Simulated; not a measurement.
**Si: energies, forces and stress near the listed structure**

A set of self-consistent runs on Si under swapped elements, other functionals, to map its energy surface near the listed cell.

Method: DFT PBE, scalar-relativistic, plane waves, PAW.

## (1) The structure to begin with

It takes space group I4/mmm (No. 139, tetragonal). Conventional cell: a = 6.651 Å, b = 6.651 Å, c = 3.845 Å, α = 90.00°, β = 90.00°, γ = 90.00°. Si (site symmetry m2m) is surrounded by 4 Si at 2.34 to 2.38 Å.

Structure file:

```cif
data_structure
_symmetry_space_group_name_H-M 'P 1'
_symmetry_Int_Tables_number 1
_cell_length_a 5.0806
_cell_length_b 5.0806
_cell_length_c 5.0806
_cell_angle_alpha 98.231
_cell_angle_beta 98.231
_cell_angle_gamma 135.534
_cell_volume 85.04
loop_
_atom_site_label
_atom_site_type_symbol
_atom_site_fract_x
_atom_site_fract_y
_atom_site_fract_z
_atom_site_occupancy
Si1 Si 0.17880 0.17880 0.35760 1
Si2 Si 0.82120 0.82120 0.64240 1
Si3 Si 0.17880 0.82120 0.00000 1
Si4 Si 0.82120 0.17880 0.00000 1
```

The structure comes from the Materials Project (structure only).

## (2) Substitution of an element, cell strained: Si → Pb, first probe

Against the listed cell: Pb takes all sites of Si, and lengths are scaled by 1.189 as a first guess of the size; strain xx, yy, zz, yz, xz, xy = -3.6, -3.6, -3.6, +0.0, +0.0, +0.0 %.

The input, input.yaml:

```yaml
crystal:
  lattice:
    - [-3.8127710741, 3.8127710741, 2.2041014068]
    - [3.8127710741, -3.8127710741, 2.2041014068]
    - [3.8127710741, 3.8127710741, -2.2041014068]
  atoms:
    - { symbol: Pb, position: [0.17880106, 0.17880106, 0.35760212] }
    - { symbol: Pb, position: [0.82119894, 0.82119894, 0.64239788] }
    - { symbol: Pb, position: [0.17880106, 0.82119894, 0.0] }
    - { symbol: Pb, position: [0.82119894, 0.17880106, 0.0] }
basis:
  ecutwfc: 420
kpoints:
  mp_grid: { grid: [6, 6, 6] }
hamiltonian:
  xc: pbe
scf:
  occupations: { method: gaussian, width: 0.1 }
output:
  forces: true
  stress: true
  eigenvalues: true
```

Output:

```text
Warning: RAYON_NUM_THREADS=1 ignored (pool sized by the plan → 1); use --threads N
Engine: dft, x86_64-unknown-linux-gnu
Pseudopotentials: kind: paw
Pseudopotential: Pb, paw, valence charge 14, recommended cutoff 420 eV (normal), Pb.paw
Functional definition: PBE
  parameter kappa = 0.804
  parameter beta = 0.06672455060314922
  exchange = pbe_x(kappa = kappa, mu = beta*pi^2/3)
  correlation = pbe_c(beta = beta)
Crystal: 4 atoms, lattice volume = 128.166 Å³
Basis set: ecut = 420 eV, 2523 PW (Γ), exchange–correlation on 80×80×80 points (8 copies of the dense FFT grid, shifted against one another)
Bands: 34, of which v1, the nominal top of the filled ones, is band 28 counted from 1 (27 counted from 0)
Symmetry: 16 space group operations
Space group: I4/mmm (ITA 139), of the structure as read, at distance tolerance 5.0e-5 Å
k-points: 30 of 216
Non-local potential: Pb, projectors of the file, l = 0: 2, l = 1: 2, l = 2: 2, l = 3: 2
PAW form: soft (Blöchl's): semilocal exchange-correlation on the pseudo side does not see the compensation charge
PAW one-centre angular grid: Pb, 590 points (default); XC on 64 Gauss nodes
Initial density: superposition of atomic densities (neutral atoms: chi_scale 0, normalization atom), corrected by the library's trained network
Initial wavefunctions: pseudopotential atomic-orbital guess
Functional: x = pbe(κ = 0.804, μ = 0.2195149727645171), c = pbe(β = 0.06672455060314922)
SCF iter   1: F=—  HF=-47621.658442 eV  |F-HF|=—  |Δ(HF+E_count)|=         —  Δρ=1.64e-3  dr2=5.52e-3  ethr=1.77e-3  ⟨swp⟩=8.2  Hψ=5600  notcnv=0
preconditioner: auto → LDOS  [metal: Δε(μ)=0.013 eV  Ē_g=17.174 eV  σ=0.100 eV  W_gap=0.07  n_scr=36 (ndim 8)  ℏωp=24.5 eV  f_vac=0.089  D(μ)=1.49/eV (n_scr^D=4)  β→1.0]
SCF iter   2: F=—  HF=-47621.659281 eV  |F-HF|=—  |Δ(HF+E_count)|=   8.39e-4  Δρ=8.71e-4  dr2=2.34e-3  ethr=9.86e-6  ⟨swp⟩=2.3  Hψ=2115  notcnv=0
SCF iter   3: F=—  HF=-47621.658739 eV  |F-HF|=—  |Δ(HF+E_count)|=   5.42e-4  Δρ=3.77e-4  dr2=3.07e-4  ethr=4.18e-6  ⟨swp⟩=2.0  Hψ=1822  notcnv=0
SCF iter   4: F=—  HF=-47621.658678 eV  |F-HF|=—  |Δ(HF+E_count)|=   6.10e-5  Δρ=7.07e-5  dr2=1.22e-5  ethr=5.48e-7  ⟨swp⟩=2.0  Hψ=1821  notcnv=0
SCF iter   5: F=—  HF=-47621.658695 eV  |F-HF|=—  |Δ(HF+E_count)|=   1.66e-5  Δρ=2.11e-5  dr2=1.36e-6  ethr=2.18e-8  ⟨swp⟩=2.0  Hψ=1224  notcnv=0
SCF iter   6: F=-47621.658696 eV  HF=-47621.658696 eV  |F-HF|=4.47e-9  |Δ(HF+E_count)|=   1.23e-6  Δρ=6.07e-6  dr2=4.98e-8  ethr=1.79e-10  ⟨swp⟩=9.9  Hψ=6065  notcnv=0
SCF 1 converged in 6 iterations: F = -47621.658696 eV  dr2 = 4.98e-8
SCF converged after 6 iterations
Free energy (F): -47621.658696 eV
Harris-Foulkes:  -47621.658696 eV  (|F-HF|=4.47e-9)
Internal energy: -47621.651404 eV  (E = F + TS)
E sigma→0 (E₀):  -47621.655050 eV
Entropy (-TS):   -0.007292 eV (-1.823 meV/atom)
Fermi energy:    10.291977 eV
--- Per-component energies (eV) ---
  E_band       = -215.095040
  E_kinetic    = 1183.709421
  E_local      = -5115.521160  (includes V_loc(G=0)·N_el)
  E_nonlocal   = 1400.958048
  E_hartree    = 2108.582182
  E_xc         = -886.240063
  E_vxc        = -535.396837  (∫ρ·V_xc dr)
  E_paw        = -41638.435121  (= ΣΔE_a)
  E_vpaw       = -1366.019111  (= ΣTr[D̂ρ^β])
  E_aug_tail   = 0.000209  (compensation charges beyond the density's cutoff)
  E_ewald      = -4674.704920
  E_smearing   = -0.007292  (= −TS)
  E_closure    = -0.000000  (closes the sum)
  Σ components = -47621.658696   (vs F -47621.658696, Δ=0.00e0)
--- Forces (eV/Å), atoms counted from 1 ---
  atom   1  Pb     0.19325128     0.19325128     0.00000000
  atom   2  Pb    -0.19325128    -0.19325128     0.00000000
  atom   3  Pb    -0.19325128     0.19325128    -0.00000000
  atom   4  Pb     0.19325128    -0.19325128     0.00000000
  max |Σ_I F_I| component: 6.94e-18 eV/Å
--- Stress (GPa, compression-positive) ---
       20.687080      -0.000000       0.000000
       -0.000000      20.687080       0.000000
        0.000000       0.000000      22.984199
  P = ⅓ Tr σ = 21.4528 GPa (214.528 kbar)
--- Band table (eV; the first three rows and the last of 30) ---
  k-point 0: bands = ["-7.8856", "-7.8856", "-7.8338", "-7.8256", "-7.7639", "-7.7639", "-7.6024", "-7.3372", "-7.3072", "-7.2511", "-7.2511", "-7.1771", "-6.9126", "-6.8484", "-6.8484", "-6.7674", "-6.7674", "-6.5877", "-6.4194", "-6.4148", "-2.7923", "0.9646", "3.4253", "3.4253", "7.3498", "9.2039", "9.2039", "10.1670", "10.3833", "10.3833", "12.4654", "13.0525", "13.0525", "13.7521"]
  k-point 1: bands = ["-7.8929", "-7.8906", "-7.8534", "-7.8310", "-7.7378", "-7.7358", "-7.5782", "-7.4683", "-7.3330", "-7.2386", "-7.2138", "-7.0882", "-6.9376", "-6.8307", "-6.7984", "-6.7951", "-6.7589", "-6.5949", "-6.4410", "-6.4384", "-2.6459", "0.5032", "3.5118", "3.6287", "7.7858", "9.0279", "9.0370", "9.1863", "10.1457", "11.5384", "12.4719", "12.9325", "13.1112", "14.6176"]
  k-point 2: bands = ["-7.9072", "-7.8994", "-7.8855", "-7.8027", "-7.7040", "-7.6899", "-7.6200", "-7.5163", "-7.3427", "-7.2958", "-7.2119", "-6.9592", "-6.9228", "-6.8422", "-6.8015", "-6.7338", "-6.7027", "-6.6377", "-6.5027", "-6.4913", "-2.2366", "-0.3770", "3.7046", "3.9039", "8.1255", "8.5172", "8.7452", "9.1517", "10.1209", "12.0358", "12.1024", "14.0368", "14.0732", "15.0181"]
  k-point 29: bands = ["-8.0548", "-7.9685", "-7.8887", "-7.7098", "-7.6899", "-7.6899", "-7.4330", "-7.4330", "-7.2543", "-7.2536", "-7.2492", "-7.2492", "-7.0696", "-6.7482", "-6.7482", "-6.6635", "-6.6541", "-6.6032", "-6.6032", "-6.5276", "-0.7753", "-0.7753", "0.2246", "5.7487", "7.4956", "8.3177", "10.2890", "10.8729", "10.8729", "10.8778", "13.7478", "15.2444", "15.2444", "15.2638"]
```

Wall time 3.8 s (1 thread of an x86-64 CPU, shared host); peak memory 0.44 GiB.

## (3) Substitution of an element, cell strained: Si → Pb

Changes to input.yaml since step 2:

```diff
@@ -13,3 +13,3 @@
 kpoints:
-  mp_grid: { grid: [6, 6, 6] }
+  mp_grid: { grid: [12, 12, 12] }
 hamiltonian:
```

Output:

```text
Warning: RAYON_NUM_THREADS=1 ignored (pool sized by the plan → 1); use --threads N
[... 8 set-up lines as earlier in the session ...]
Crystal: 4 atoms, lattice volume = 128.166 Å³
Basis set: ecut = 420 eV, 2523 PW (Γ), exchange–correlation on 80×80×80 points (8 copies of the dense FFT grid, shifted against one another)
Bands: 34, of which v1, the nominal top of the filled ones, is band 28 counted from 1 (27 counted from 0)
[... 2 set-up lines as earlier in the session ...]
k-points: 163 of 1728
[... 6 set-up lines as earlier in the session ...]
SCF iter   1: F=—  HF=-47621.675651 eV  |F-HF|=—  |Δ(HF+E_count)|=         —  Δρ=1.78e-3  dr2=6.56e-3  ethr=1.77e-3  ⟨swp⟩=8.3  Hψ=30739  notcnv=0
preconditioner: auto → Kerker (q_TF=auto, 2.377 Å⁻¹)  [metal: Δε(μ)=0.012 eV  Ē_g=17.176 eV  σ=0.100 eV  W_gap=0.07  n_scr=36 (ndim 8)  ℏωp=24.5 eV  f_vac=0.089  D(μ)=0.90/eV (n_scr^D=0)]
SCF iter   2: F=—  HF=-47621.676138 eV  |F-HF|=—  |Δ(HF+E_count)|=   4.87e-4  Δρ=1.16e-3  dr2=3.21e-3  ethr=1.17e-5  ⟨swp⟩=2.3  Hψ=10140  notcnv=0  defer=1
SCF iter   3: F=—  HF=-47621.675554 eV  |F-HF|=—  |Δ(HF+E_count)|=   5.84e-4  Δρ=2.46e-4  dr2=2.33e-4  ethr=5.74e-6  ⟨swp⟩=2.0  Hψ=6504  notcnv=0  defer=1
SCF iter   4: F=—  HF=-47621.675575 eV  |F-HF|=—  |Δ(HF+E_count)|=   2.06e-5  Δρ=1.26e-4  dr2=5.90e-5  ethr=4.15e-7  ⟨swp⟩=2.3  Hψ=7111  notcnv=0  defer=1
SCF iter   5: F=—  HF=-47621.675604 eV  |F-HF|=—  |Δ(HF+E_count)|=   2.95e-5  Δρ=5.29e-5  dr2=7.73e-6  ethr=1.05e-7  ⟨swp⟩=2.0  Hψ=6631  notcnv=0  defer=2
SCF iter   6: F=—  HF=-47621.675616 eV  |F-HF|=—  |Δ(HF+E_count)|=   1.23e-5  Δρ=1.89e-5  dr2=1.05e-6  ethr=1.38e-8  ⟨swp⟩=2.0  Hψ=6653  notcnv=0  defer=2
SCF iter   7: F=—  HF=-47621.675619 eV  |F-HF|=—  |Δ(HF+E_count)|=   2.55e-6  Δρ=7.63e-6  dr2=2.18e-7  ethr=1.87e-9  ⟨swp⟩=2.2  Hψ=6694  notcnv=0  defer=2
SCF iter   8: F=-47621.675619 eV  HF=-47621.675619 eV  |F-HF|=2.14e-8  |Δ(HF+E_count)|=   3.45e-7  Δρ=2.99e-6  dr2=3.67e-8  ethr=1.79e-10  ⟨swp⟩=11.5  Hψ=27193  notcnv=0
SCF 1 converged in 8 iterations: F = -47621.675619 eV  dr2 = 3.67e-8
SCF converged after 8 iterations
Free energy (F): -47621.675619 eV
Harris-Foulkes:  -47621.675619 eV  (|F-HF|=2.14e-8)
Internal energy: -47621.671111 eV  (E = F + TS)
E sigma→0 (E₀):  -47621.673365 eV
Entropy (-TS):   -0.004508 eV (-1.127 meV/atom)
Fermi energy:    10.335376 eV
--- Per-component energies (eV) ---
  E_band       = -214.936017
  E_kinetic    = 1183.754281
  E_local      = -5115.804557  (includes V_loc(G=0)·N_el)
  E_nonlocal   = 1401.004589
  E_hartree    = 2108.892353
  E_xc         = -886.169028
  E_vxc        = -535.319245  (∫ρ·V_xc dr)
  E_paw        = -41638.644039  (= ΣΔE_a)
  E_vpaw       = -1366.358188  (= ΣTr[D̂ρ^β])
  E_aug_tail   = 0.000209  (compensation charges beyond the density's cutoff)
  E_ewald      = -4674.704920
  E_smearing   = -0.004508  (= −TS)
  E_closure    = -0.000000  (closes the sum)
  Σ components = -47621.675619   (vs F -47621.675619, Δ=0.00e0)
--- Forces (eV/Å), atoms counted from 1 ---
  atom   1  Pb     0.20505931     0.20505931     0.00000000
  atom   2  Pb    -0.20505931    -0.20505931     0.00000000
  atom   3  Pb    -0.20505931     0.20505931    -0.00000000
  atom   4  Pb     0.20505931    -0.20505931     0.00000000
  max |Σ_I F_I| component: 2.78e-17 eV/Å
--- Stress (GPa, compression-positive) ---
       20.751670       0.000000       0.000000
        0.000000      20.751670       0.000000
       -0.000000       0.000000      22.705216
  P = ⅓ Tr σ = 21.4029 GPa (214.029 kbar)
--- Band table (eV; the first three rows and the last of 163) ---
  k-point 0: bands = ["-7.8810", "-7.8810", "-7.8310", "-7.8230", "-7.7603", "-7.7603", "-7.5993", "-7.3335", "-7.3033", "-7.2481", "-7.2481", "-7.1739", "-6.9083", "-6.8452", "-6.8452", "-6.7646", "-6.7646", "-6.5840", "-6.4150", "-6.4120", "-2.7895", "0.9683", "3.4273", "3.4273", "7.3527", "9.2078", "9.2078", "10.1665", "10.3849", "10.3849", "12.4687", "13.0550", "13.0550", "13.7560"]
  k-point 1: bands = ["-7.8830", "-7.8824", "-7.8324", "-7.8309", "-7.7530", "-7.7508", "-7.5931", "-7.3802", "-7.3254", "-7.2448", "-7.1837", "-7.1778", "-6.9181", "-6.8402", "-6.8282", "-6.7733", "-6.7625", "-6.5852", "-6.4199", "-6.4188", "-2.7526", "0.8385", "3.4499", "3.4894", "7.4695", "9.1574", "9.2030", "9.6234", "10.3124", "10.9447", "12.5921", "12.8027", "13.0532", "14.1149"]
  k-point 2: bands = ["-7.8884", "-7.8861", "-7.8507", "-7.8280", "-7.7343", "-7.7323", "-7.5751", "-7.4649", "-7.3294", "-7.2357", "-7.2106", "-7.0846", "-6.9339", "-6.8276", "-6.7954", "-6.7914", "-6.7561", "-6.5914", "-6.4383", "-6.4341", "-2.6431", "0.5066", "3.5138", "3.6311", "7.7885", "9.0318", "9.0371", "9.1901", "10.1474", "11.5402", "12.4751", "12.9359", "13.1129", "14.6208"]
  k-point 162: bands = ["-8.0503", "-7.9658", "-7.8847", "-7.7051", "-7.6867", "-7.6867", "-7.4298", "-7.4298", "-7.2513", "-7.2499", "-7.2464", "-7.2464", "-7.0665", "-6.7444", "-6.7444", "-6.6608", "-6.6510", "-6.5990", "-6.5990", "-6.5251", "-0.7722", "-0.7722", "0.2270", "5.7489", "7.4992", "8.3209", "10.2925", "10.8751", "10.8751", "10.8824", "13.7485", "15.2472", "15.2472", "15.2678"]
```

It took 20 s on 1 thread of an x86-64 CPU, shared host; peak memory 0.74 GiB.

## (4) One element swapped, cell strained: Si → Sn, first probe

What differs from the listed cell: Sn takes all sites of Si, and lengths are scaled by 1.151 as a first guess of the size; strain xx, yy, zz, yz, xz, xy = -0.4, -0.4, -9.4, +0.0, +0.0, +0.0 %; atoms moved by 0.10 Å root mean square, at most 0.10 Å.

The input, input.yaml:

```yaml
crystal:
  lattice:
    - [-3.813784346, 3.813784346, 2.0054864434]
    - [3.813784346, -3.813784346, 2.0054864434]
    - [3.813784346, 3.813784346, -2.0054864434]
  atoms:
    - { symbol: Sn, position: [0.1894328241, 0.1894328241, 0.3788656481] }
    - { symbol: Sn, position: [0.8105671759, 0.8105671759, 0.6211343519] }
    - { symbol: Sn, position: [0.1894328241, 0.8105671759, 0.0] }
    - { symbol: Sn, position: [0.8105671759, 0.1894328241, 0.0] }
basis:
  ecutwfc: 420
kpoints:
  mp_grid: { grid: [6, 6, 6] }
hamiltonian:
  xc: pbe
scf:
  occupations: { method: gaussian, width: 0.1 }
output:
  forces: true
  stress: true
  eigenvalues: true
```

Output:

```text
Warning: RAYON_NUM_THREADS=1 ignored (pool sized by the plan → 1); use --threads N
[... 2 set-up lines as earlier in the session ...]
Pseudopotential: Sn, paw, valence charge 14, recommended cutoff 420 eV (normal), Sn.paw
[... 5 set-up lines as earlier in the session ...]
Crystal: 4 atoms, lattice volume = 116.679 Å³
Basis set: ecut = 420 eV, 2307 PW (Γ), exchange–correlation on 80×80×80 points (8 copies of the dense FFT grid, shifted against one another)
Bands: 34, of which v1, the nominal top of the filled ones, is band 28 counted from 1 (27 counted from 0)
[... 1 set-up line as earlier in the session ...]
Space group: I4/mmm (ITA 139), of the structure as read, at distance tolerance 4.9e-5 Å
k-points: 30 of 216
Non-local potential: Sn, projectors of the file, l = 0: 2, l = 1: 2, l = 2: 2, l = 3: 2
[... 1 set-up line as earlier in the session ...]
PAW one-centre angular grid: Sn, 590 points (default); XC on 64 Gauss nodes
[... 3 set-up lines as earlier in the session ...]
SCF iter   1: F=—  HF=-24092.666959 eV  |F-HF|=—  |Δ(HF+E_count)|=         —  Δρ=1.84e-3  dr2=8.31e-3  ethr=1.77e-3  ⟨swp⟩=6.8  Hψ=4498  notcnv=0
preconditioner: auto → Resta (q_TF=auto, 2.414 Å⁻¹)  ε∞=2.6  [insulator: Δε(μ)=0.112 eV  Ē_g=20.324 eV  σ=0.100 eV  W_gap=0.57  n_scr=20 (ndim 8)  ℏωp=25.7 eV  f_vac=0.079  D(μ)=0.44/eV (n_scr^D=0)  ε∞_Penn≈2.6]
SCF iter   2: F=—  HF=-24092.667065 eV  |F-HF|=—  |Δ(HF+E_count)|=   1.06e-4  Δρ=1.05e-3  dr2=2.58e-3  ethr=1.48e-5  ⟨swp⟩=2.6  Hψ=2099  notcnv=0
SCF iter   3: F=—  HF=-24092.666756 eV  |F-HF|=—  |Δ(HF+E_count)|=   3.09e-4  Δρ=2.81e-4  dr2=1.27e-4  ethr=4.61e-6  ⟨swp⟩=2.0  Hψ=1219  notcnv=0
SCF iter   4: F=—  HF=-24092.666772 eV  |F-HF|=—  |Δ(HF+E_count)|=   1.66e-5  Δρ=1.05e-4  dr2=2.00e-5  ethr=2.26e-7  ⟨swp⟩=2.0  Hψ=1835  notcnv=0
SCF iter   5: F=—  HF=-24092.666792 eV  |F-HF|=—  |Δ(HF+E_count)|=   1.97e-5  Δρ=2.08e-5  dr2=8.27e-7  ethr=3.58e-8  ⟨swp⟩=2.0  Hψ=1219  notcnv=0
SCF iter   6: F=—  HF=-24092.666794 eV  |F-HF|=—  |Δ(HF+E_count)|=   2.31e-6  Δρ=1.19e-5  dr2=1.58e-7  ethr=1.79e-10  ⟨swp⟩=10.6  Hψ=5012  notcnv=0
SCF iter   7: F=-24092.666795 eV  HF=-24092.666795 eV  |F-HF|=2.82e-9  |Δ(HF+E_count)|=   2.20e-7  Δρ=2.11e-6  dr2=9.34e-9  ethr=1.79e-10  ⟨swp⟩=6.1  Hψ=4318  notcnv=0
SCF 1 converged in 7 iterations: F = -24092.666795 eV  dr2 = 9.34e-9
SCF converged after 7 iterations
Free energy (F): -24092.666795 eV
Harris-Foulkes:  -24092.666795 eV  (|F-HF|=2.82e-9)
Internal energy: -24092.664467 eV  (E = F + TS)
E sigma→0 (E₀):  -24092.665631 eV
Entropy (-TS):   -0.002328 eV (-0.582 meV/atom)
Fermi energy:    10.039798 eV
--- Per-component energies (eV) ---
  E_band       = -405.862786
  E_kinetic    = 766.272782
  E_local      = -4496.362817  (includes V_loc(G=0)·N_el)
  E_nonlocal   = -125.891083
  E_hartree    = 2637.656343
  E_xc         = -1534.999280
  E_vxc        = -391.391611  (∫ρ·V_xc dr)
  E_paw        = -16553.265267  (= ΣΔE_a)
  E_vpaw       = -1433.803104  (= ΣTr[D̂ρ^β])
  E_aug_tail   = -0.000002  (compensation charges beyond the density's cutoff)
  E_ewald      = -4786.075145
  E_smearing   = -0.002328  (= −TS)
  E_closure    = 0.000000  (closes the sum)
  Σ components = -24092.666795   (vs F -24092.666795, Δ=0.00e0)
--- Forces (eV/Å), atoms counted from 1 ---
  atom   1  Sn    -3.82243711    -3.82243711     0.00000000
  atom   2  Sn     3.82243711     3.82243711     0.00000000
  atom   3  Sn     3.82243711    -3.82243711     0.00000000
  atom   4  Sn    -3.82243711     3.82243711    -0.00000000
  max |Σ_I F_I| component: 4.44e-16 eV/Å
--- Stress (GPa, compression-positive) ---
       11.824011      -0.000000       0.000000
       -0.000000      11.824011       0.000000
        0.000000       0.000000      52.412338
  P = ⅓ Tr σ = 25.3535 GPa (253.535 kbar)
--- Band table (eV; the first three rows and the last of 30) ---
  k-point 0: bands = ["-12.7527", "-12.7527", "-12.5171", "-12.3827", "-12.3559", "-12.3559", "-12.3371", "-12.2244", "-12.0624", "-12.0423", "-12.0423", "-11.7938", "-11.6511", "-11.6511", "-11.6335", "-11.6231", "-11.6231", "-11.6045", "-11.5471", "-11.4211", "-2.1052", "0.5570", "4.5047", "4.5047", "7.4010", "8.6231", "8.6231", "10.0760", "10.0760", "10.2875", "12.5203", "12.5203", "12.7688", "13.2766"]
  k-point 1: bands = ["-12.7534", "-12.7531", "-12.5098", "-12.3963", "-12.3538", "-12.3535", "-12.3298", "-12.2323", "-12.1128", "-12.0465", "-11.9803", "-11.7747", "-11.6560", "-11.6551", "-11.6501", "-11.6343", "-11.6150", "-11.6038", "-11.5355", "-11.4277", "-1.9833", "0.2850", "4.5498", "4.6367", "7.5952", "8.5504", "8.6088", "8.6831", "9.9642", "11.8945", "12.3972", "12.4389", "13.5369", "13.6143"]
  k-point 2: bands = ["-12.7550", "-12.7538", "-12.4893", "-12.4251", "-12.3535", "-12.3491", "-12.3098", "-12.2534", "-12.1533", "-12.0516", "-11.9095", "-11.7334", "-11.6967", "-11.6616", "-11.6555", "-11.6482", "-11.6106", "-11.6095", "-11.5082", "-11.4463", "-1.6307", "-0.3365", "4.6741", "4.9853", "7.5040", "7.5644", "8.4178", "8.5808", "10.6945", "12.1998", "12.2825", "13.7608", "14.5266", "15.1095"]
  k-point 29: bands = ["-12.7956", "-12.7120", "-12.4579", "-12.4579", "-12.4254", "-12.2838", "-12.2838", "-12.2633", "-12.2358", "-11.8727", "-11.8727", "-11.8519", "-11.7322", "-11.7038", "-11.6633", "-11.6633", "-11.5996", "-11.5413", "-11.4778", "-11.4778", "-0.7361", "-0.7361", "1.9972", "4.9627", "7.4852", "9.7106", "10.5678", "10.5678", "10.8662", "11.1154", "11.5064", "13.7916", "15.6270", "15.6270"]
```

Run time: 4.1 s. Hardware: 1 thread of an x86-64 CPU, shared host; peak memory 0.44 GiB.

(Continued in part 2 of 2.)
